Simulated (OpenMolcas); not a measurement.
# Pt³⁺ among point charges: CASSCF and CASPT2 levels and susceptibility

How does a field of 8 point charges split the states of Pt³⁺, and what χT follows?

The numbers are computed with OpenMolcas 26.06 (state-averaged CASSCF and CASPT2, spin-orbit coupling by RASSI with atomic mean-field integrals), except any that are marked as measured or tabulated.

## Step 1: Starting point

- Species: Pt³⁺ (platinum, Z = 78, 75 electrons)
- Basis: ANO-RCC-VTZP [8s7p5d3f1g], 84 functions
- Scalar Hamiltonian: DKH2, point nucleus
- Inactive shells: 1s 2s 2p 3s 3p 3d 4s 4p 4d 4f 5s 5p
- Active space: 7 electrons in 5 orbitals (5d)
- Some configurations of this space: 5d7
- Orbitals: optimised for each spin and parity, averaged over all roots

Outer shells as boxes (Hund's rule):

5d7
```
5d [↑↓][↑↓][↑ ][↑ ][↑ ]
```

The ion sits among 8 point charges of -0.96 e arranged as a cube (Oh), 2.16 Å from the ion.

Each step is its own input file, run in one work folder so that later steps find the files of earlier ones. Labels, J, g values, rates, χT and fits are worked out afterwards by a script from the matrices that RASSI stores. The input lists half of the charges; inversion (Group=XYZ) makes the rest.

## Step 2: GATEWAY and SEWARD: basis and integrals

a.inp reads:

```
&GATEWAY
Coord
1

Pt 0.0 0.0 0.0
Basis=ANO-RCC-VTZP
Group=XYZ
NoMove
AngMom=0.0 0.0 0.0
AMFI
XField
4 Angstrom 0
1.247077 1.247077 1.247077 -0.960000
1.247077 1.247077 -1.247077 -0.960000
1.247077 -1.247077 1.247077 -0.960000
1.247077 -1.247077 -1.247077 -0.960000
&SEWARD
```

The log of the run:

```text
Basis set label: PT.ANO-RCC...8S7P5D3F1G.

      Electronic valence basis set:
      ------------------
      Associated Effective Charge  78.000000 au
      Associated Actual Charge     78.000000 au
      Nuclear Model: Point charge

      Shell  nPrim  nBasis  Cartesian Spherical Contaminant
         s      24       8        X
         p      21       7        X
         d      15       5                 X
         f      11       3                 X
         g       4       1                 X
                  Relativistic Douglas-Kroll-Hess integrals:
                    - DKH order of Hamiltonian: 2
                    - DKH order of Properties : 0
                  Atomic mean-field integrals
```

## Step 3: CASSCF: quartets of even parity, 10 roots

a.inp reads:

```
&RASSCF
FileOrb=start.orb
Symmetry=1
Spin=4
nActEl=7 0 0
Inactive=15 19
Ras2=5 0
CIRoot=10 10 1
SDav=10
CIMx=300
Iter=120 100
PrWF=0.3
OrbListing=Nothing
MaxOrb=0
>>> COPY $Project.JobIph JOB001
```

start.orb holds the contracted functions of the basis, ordered by shell, or the orbitals of the step before.

The log of the run, cut to the lines that bear on the results:

```text
[...]
      Number of active orbitals                  5
[...]
      Spin quantum number                      1.5
[...]
      Active orbitals                            5   0
[...]
      Number of CSFs                            10
      Number of root(s) required                10
[...]
      Convergence after  9 iterations
[...]
      Natural orbitals and occupation numbers for root  1
      sym 1:   1.000000   1.000000   2.000000   1.000000   2.000000
      Natural orbitals and occupation numbers for root  2
      sym 1:   1.933868   1.000000   1.933868   1.066132   1.066132
      Natural orbitals and occupation numbers for root  3
      sym 1:   1.040023   1.959977   1.040023   1.000000   1.959977
::    RASSCF root number  1 Total energy: -18399.62321137
::    RASSCF root number  2 Total energy: -18399.60882399
::    RASSCF root number  3 Total energy: -18399.60882399
[...]
::    RASSCF root number  7 Total energy: -18399.59769909
::    RASSCF root number  8 Total energy: -18399.54329506
::    RASSCF root number  9 Total energy: -18399.54329506
::    RASSCF root number 10 Total energy: -18399.54329506
```

## Step 4: CASSCF: doublets of even parity, 40 roots

a.inp reads:

```
&RASSCF
FileOrb=start.orb
Symmetry=1
Spin=2
nActEl=7 0 0
Inactive=15 19
Ras2=5 0
CIRoot=40 40 1
SDav=40
CIMx=300
Iter=120 100
PrWF=0.3
OrbListing=Nothing
MaxOrb=0
>>> COPY $Project.JobIph JOB002
```

The log of the run, cut to the lines that bear on the results:

```text
[...]
      Number of active orbitals                  5
[...]
      Spin quantum number                      0.5
[...]
      Active orbitals                            5   0
[...]
      Number of CSFs                            40
      Number of root(s) required                40
[...]
      Convergence after  7 iterations
[...]
      Natural orbitals and occupation numbers for root  1
      sym 1:   1.082469   1.020246   1.877677   1.124132   1.895475
      Natural orbitals and occupation numbers for root  2
      sym 1:   1.068763   1.130985   1.895475   1.027099   1.877677
      Natural orbitals and occupation numbers for root  3
      sym 1:   1.088852   1.097409   1.717482   1.203423   1.892834
::    RASSCF root number  1 Total energy: -18399.54787020
::    RASSCF root number  2 Total energy: -18399.54787020
::    RASSCF root number  3 Total energy: -18399.54515127
[...]
::    RASSCF root number 27 Total energy: -18399.49777138
::    RASSCF root number 28 Total energy: -18399.49777138
::    RASSCF root number 29 Total energy: -18399.45794970
::    RASSCF root number 30 Total energy: -18399.45719813
```

## Step 5: RASSI: spin-orbit coupling between the states

a.inp reads:

```
&RASSI
NrOfJobIphs=2 10 40
1 2 3 4 5 6 7 8 9 10
1 2 3 4 5 6 7 8 9 10 11 12 13 14 15 16 17 18 19 20 21 22 23 24 25 26 27
28 29 30 31 32 33 34 35 36 37 38 39 40
IphNames
JOB001
JOB002
EJob
SpinOrbit
DIPRint=1.0
SOCoupling=1000.0
Subsets=2
Property=9
'ANGMOM' 1 'ANGMOM' 2 'ANGMOM' 3 'MLTPL  1' 1 'MLTPL  1' 2 'MLTPL  1' 3
'AMFI' 1 'AMFI' 2 'AMFI' 3
SOProperty=3
'ANGMOM' 1 'ANGMOM' 2 'ANGMOM' 3
```

The log of the run:

```text
SPIN-FREE ENERGIES:
  (Shifted by EMIN (a.u.) =     -18399.6232113653)

 SF State       Relative EMIN(au)   Rel lowest level(eV)    D:o, cm**(-1)      L_eff

     1             0.0000000000        0.0000000000              0.0000         3.0
     2             0.0143873741        0.3915003929           3157.6636         3.0
     3             0.0143873741        0.3915003929           3157.6636         3.0
     4             0.0143873741        0.3915003929           3157.6636         3.0
     5             0.0255122790        0.6942244766           5599.2980         3.0
     6             0.0255122790        0.6942244766           5599.2980         3.0
     7             0.0255122790        0.6942244766           5599.2980         3.0
    11             0.0753411611        2.0501374348          16535.4736         4.0
    12             0.0753411611        2.0501374348          16535.4736         4.0
    13             0.0780600943        2.1241233774          17132.2104         4.1
    14             0.0780600943        2.1241233774          17132.2104         4.1
    15             0.0780600943        2.1241233774          17132.2104         4.1
    10             0.0799163006        2.1746333243          17539.6006         1.0
     8             0.0799163006        2.1746333243          17539.6006         1.0
     9             0.0799163006        2.1746333243          17539.6006         1.0
    16             0.0825644596        2.2466934005          18120.8043         4.0
    17             0.0852275795        2.3191605849          18705.2916         3.9
    18             0.0852275795        2.3191605849          18705.2916         3.9
    19             0.0852275795        2.3191605849          18705.2916         3.9
    20             0.0987986753        2.6884489130          21683.8028         3.9
    21             0.0987986753        2.6884489130          21683.8028         3.9
    22             0.0987986753        2.6884489130          21683.8028         3.9
    23             0.0998694612        2.7175864825          21918.8132         4.6
    24             0.0998694612        2.7175864825          21918.8132         4.6
    25             0.0998694612        2.7175864825          21918.8132         4.6
    26             0.1069616429        2.9105745783          23475.3671         4.2
    27             0.1069616429        2.9105745783          23475.3671         4.2
    28             0.1093168835        2.9746639395          23992.2827         3.3
    29             0.1093168835        2.9746639395          23992.2827         3.3
    30             0.1093168835        2.9746639395          23992.2827         3.3
    31             0.1123510317        3.0572273190          24658.2013         4.8
    32             0.1123510317        3.0572273190          24658.2013         4.8
    33             0.1123510317        3.0572273190          24658.2013         4.8
    34             0.1173638664        3.1936335009          25758.3913         2.8
    35             0.1173638664        3.1936335009          25758.3913         2.8
    36             0.1173638664        3.1936335009          25758.3913         2.8
    37             0.1254399805        3.4133957600          27530.8935         3.3
    38             0.1254399805        3.4133957600          27530.8935         3.3
    39             0.1652616697        4.4969991268          36270.7440         3.0
    40             0.1660132394        4.5174503795          36435.6945         3.0
Eigenvalues of complex Hamiltonian:
   -----------------------------------
  (Shifted by EMIN (a.u.) =     -18399.6232113653)

 SO State       Relative EMIN(au)   Rel lowest level(eV)    D:o, cm**(-1)     J-value

     1            -0.0368688984        0.0000000000              0.0000         3.8
     2            -0.0368688984        0.0000000000              0.0000         3.7
     3            -0.0368688984        0.0000000000              0.0000         3.5
     4            -0.0368688984        0.0000000000              0.0000         3.2
     5            -0.0289157270        0.2164168187           1745.5194         3.8
     6            -0.0289157270        0.2164168187           1745.5194         3.8
     7            -0.0289157270        0.2164168186           1745.5194         3.3
     8            -0.0289157270        0.2164168186           1745.5194         3.3
     9            -0.0257063084        0.3037495459           2449.9053         3.6
    10            -0.0257063084        0.3037495459           2449.9053         3.6
    11             0.0105803708        1.2911603911          10413.9109         2.8
    12             0.0105803708        1.2911603911          10413.9109         2.4
    13             0.0105803708        1.2911603911          10413.9109         2.7
    14             0.0105803708        1.2911603911          10413.9109         2.4
    15             0.0123748876        1.3399916785          10807.7618         2.8
    16             0.0123748876        1.3399916785          10807.7618         2.8
    17             0.0132615038        1.3641177355          11002.3515         2.7
    18             0.0132615038        1.3641177355          11002.3515         2.7
    19             0.0237149174        1.6485696119          13296.6106         1.9
    20             0.0237149174        1.6485696120          13296.6106         2.2
    21             0.0237149174        1.6485696120          13296.6106         2.2
    22             0.0237149174        1.6485696119          13296.6106         1.9
    23             0.0256067461        1.7000488924          13711.8190         2.0
    24             0.0256067461        1.7000488924          13711.8190         2.0
    25             0.0288708820        1.7888705547          14428.2141         1.7
    26             0.0288708820        1.7888705547          14428.2141         1.7
    27             0.0288708820        1.7888705546          14428.2141         1.3
    28             0.0288708820        1.7888705546          14428.2141         1.3
    29             0.0518666279        2.4146166790          19475.1969         1.5
    30             0.0518666279        2.4146166789          19475.1969         1.0
    31             0.0518666279        2.4146166790          19475.1969         1.5
    32             0.0518666279        2.4146166789          19475.1969         1.0
    33             0.0572199342        2.5602875641          20650.1118         3.6
    34             0.0572199342        2.5602875641          20650.1118         3.6
    35             0.0574283586        2.5659590810          20695.8557         3.3
    36             0.0574283586        2.5659590810          20695.8557         3.3
    37             0.0574283586        2.5659590811          20695.8557         3.2
    38             0.0574283586        2.5659590811          20695.8557         3.2
    39             0.0602462887        2.6426388644          21314.3199         2.6
    40             0.0602462887        2.6426388644          21314.3199         2.6
    41             0.0602462887        2.6426388644          21314.3199         2.6
Weights of the five most important spin-orbit-free states for each spin-orbit state.

 SO State  Total energy (au)           Spin-free states, spin, and weights
 -------------------------------------------------------------------------------------------------------
    1        -0.036869       1 1.5  0.4663    4 1.5  0.1646    3 1.5  0.1149    2 1.5  0.0776   17 0.5  0.0359
    2        -0.036869       1 1.5  0.4663    3 1.5  0.1532    4 1.5  0.1165    2 1.5  0.0874   18 0.5  0.0524
    3        -0.036869       1 1.5  0.4663    3 1.5  0.1422    2 1.5  0.1414    4 1.5  0.0735   17 0.5  0.0321
    4        -0.036869       1 1.5  0.4663    2 1.5  0.1697    4 1.5  0.1215    3 1.5  0.0658   19 0.5  0.0482
    5        -0.028916       2 1.5  0.2078    3 1.5  0.2049    5 1.5  0.1536    6 1.5  0.1124    4 1.5  0.0955
    6        -0.028916       3 1.5  0.2065    2 1.5  0.2053    5 1.5  0.1547    6 1.5  0.1116    4 1.5  0.0966
    7        -0.028916       4 1.5  0.2424    7 1.5  0.1544    2 1.5  0.1336    3 1.5  0.1323    6 1.5  0.1120
    8        -0.028916       4 1.5  0.2432    7 1.5  0.1544    3 1.5  0.1340    2 1.5  0.1311    6 1.5  0.1109
    9        -0.025706       7 1.5  0.2057    6 1.5  0.2057    5 1.5  0.2057   16 0.5  0.0779    2 1.5  0.0715
   10        -0.025706       7 1.5  0.2057    6 1.5  0.2057    5 1.5  0.2057   16 0.5  0.0779    2 1.5  0.0715
   11         0.010580       1 1.5  0.3398    6 1.5  0.1482    7 1.5  0.1164    5 1.5  0.0910    2 1.5  0.0779
   12         0.010580       1 1.5  0.3398    5 1.5  0.1444    7 1.5  0.1203    6 1.5  0.0910    4 1.5  0.0725
```

Time for these steps: 9.2 s (1 thread, shared host).

Spin-free states, with their symmetry labels:

```csv
state,degeneracy,E (cm-1),free-ion L (%)
4A2,1,0,F (100)
4T2,3,3158,F (100)
4T1,3,5599,F (99)
2E,2,16535,G (82)
2T1,3,17132,G (80)
4T1,3,17540,P (99)
2A1,1,18121,G (100)
2T2,3,18705,G (94)
2T1,3,21684,H (55)
2T2,3,21919,H (82)
2E,2,23475,H (63)
2T1,3,23992,P (54)
2T1,3,24658,H (86)
2T2,3,25758,D (78)
2E,2,27531,D (58)
2A2,1,36271,F (100)
2T2,3,36436,F (99)
2T1,3,37176,F (98)
2E,2,55972,D (100)
2T2,3,56293,D (99)
```

With spin-orbit coupling:

```json
{"E (cm-1)": "0.0", "Degeneracy": "4", "Label": "Γ8", "2S+1": "4", "g": ""}
{"E (cm-1)": "1746", "Degeneracy": "4", "Label": "Γ8", "2S+1": "4", "g": ""}
{"E (cm-1)": "2450", "Degeneracy": "2", "Label": "Γ6", "2S+1": "4", "g": "4.46 4.46 4.46"}
{"E (cm-1)": "10414", "Degeneracy": "4", "Label": "Γ8", "2S+1": "4", "g": ""}
{"E (cm-1)": "10808", "Degeneracy": "2", "Label": "Γ6", "2S+1": "4", "g": "2.59 2.59 2.59"}
{"E (cm-1)": "11002", "Degeneracy": "2", "Label": "Γ7", "2S+1": "4", "g": "3.92 3.92 3.92"}
{"E (cm-1)": "13297", "Degeneracy": "4", "Label": "Γ8", "2S+1": "4", "g": ""}
{"E (cm-1)": "13712", "Degeneracy": "2", "Label": "Γ7", "2S+1": "4", "g": "2.04 2.04 2.04"}
{"E (cm-1)": "14428", "Degeneracy": "4", "Label": "Γ8", "2S+1": "4", "g": ""}
{"E (cm-1)": "19475", "Degeneracy": "4", "Label": "Γ8", "2S+1": "4", "g": ""}
{"E (cm-1)": "20650", "Degeneracy": "2", "Label": "Γ6", "2S+1": "2", "g": "3.77 3.77 3.77"}
{"E (cm-1)": "20696", "Degeneracy": "4", "Label": "Γ8", "2S+1": "2", "g": ""}
{"E (cm-1)": "21314", "Degeneracy": "4", "Label": "Γ8", "2S+1": "4", "g": ""}
{"E (cm-1)": "22401", "Degeneracy": "2", "Label": "Γ7", "2S+1": "4", "g": "2.51 2.51 2.51"}
{"E (cm-1)": "22790", "Degeneracy": "4", "Label": "Γ8", "2S+1": "2", "g": ""}
{"E (cm-1)": "25425", "Degeneracy": "2", "Label": "Γ6", "2S+1": "4", "g": "2.04 2.04 2.04"}
{"E (cm-1)": "27620", "Degeneracy": "4", "Label": "Γ8", "2S+1": "2", "g": ""}
{"E (cm-1)": "27999", "Degeneracy": "2", "Label": "Γ7", "2S+1": "2", "g": "3.84 3.84 3.84"}
{"E (cm-1)": "28497", "Degeneracy": "2", "Label": "Γ6", "2S+1": "2", "g": "2.76 2.76 2.76"}
{"E (cm-1)": "29004", "Degeneracy": "4", "Label": "Γ8", "2S+1": "2", "g": ""}
{"E (cm-1)": "29316", "Degeneracy": "4", "Label": "Γ8", "2S+1": "2", "g": ""}
{"E (cm-1)": "29339", "Degeneracy": "2", "Label": "Γ7", "2S+1": "2", "g": "2.34 2.34 2.34"}
{"E (cm-1)": "30388", "Degeneracy": "2", "Label": "Γ6", "2S+1": "2", "g": "2.98 2.98 2.98"}
{"E (cm-1)": "33433", "Degeneracy": "4", "Label": "Γ8", "2S+1": "4", "g": ""}
```

Principal g values are given for doublets only; a zero marks a field direction without first-order Zeeman splitting.

Powder χT (cm³ K/mol): 3.98 at 2 K, 3.98 at 5 K, 3.98 at 10 K, 3.99 at 20 K, 4.02 at 50 K, 4.07 at 100 K, 4.12 at 150 K, 4.17 at 200 K, 4.22 at 250 K, 4.27 at 300 K.

A ligand-field fit to the states below 45000 cm-1 gives 10Dq = -3056 cm-1, B = 904 cm-1 and C = 3720 cm-1 (C/B = 4.11), with a deviation of 73 cm-1.

Orbitals of the lowest block (energies include the constant potential of the surroundings):

```csv
shell,space,energy (hartree),mean occupation,⟨r²⟩ (bohr²)
1s,inactive,-2889.6744,2.000,0.000375
2s,inactive,-513.0761,2.000,0.00612
2p,inactive,-446.8422,6.000,0.00512
3s,inactive,-122.5703,2.000,0.0398
3p,inactive,-102.8219,6.000,0.0407
3d,inactive,-80.3157,10.000,0.0340
4s,inactive,-27.2083,2.000,0.195
4p,inactive,-20.5796,6.000,0.220
4d,inactive,-12.1519,10.000,0.253
4f,inactive,-2.7918,14.000,0.317
5s,inactive,-3.8190,2.000,1.04
5p,inactive,-1.9599,6.000,1.36
5d,RAS2,,7.000,2.52
```

(Continued in part 2 of 2.)

Of two timed runs behind this, the shorter took 7 s of wall time and the longer 9.2 s, on one thread (processor not recorded).
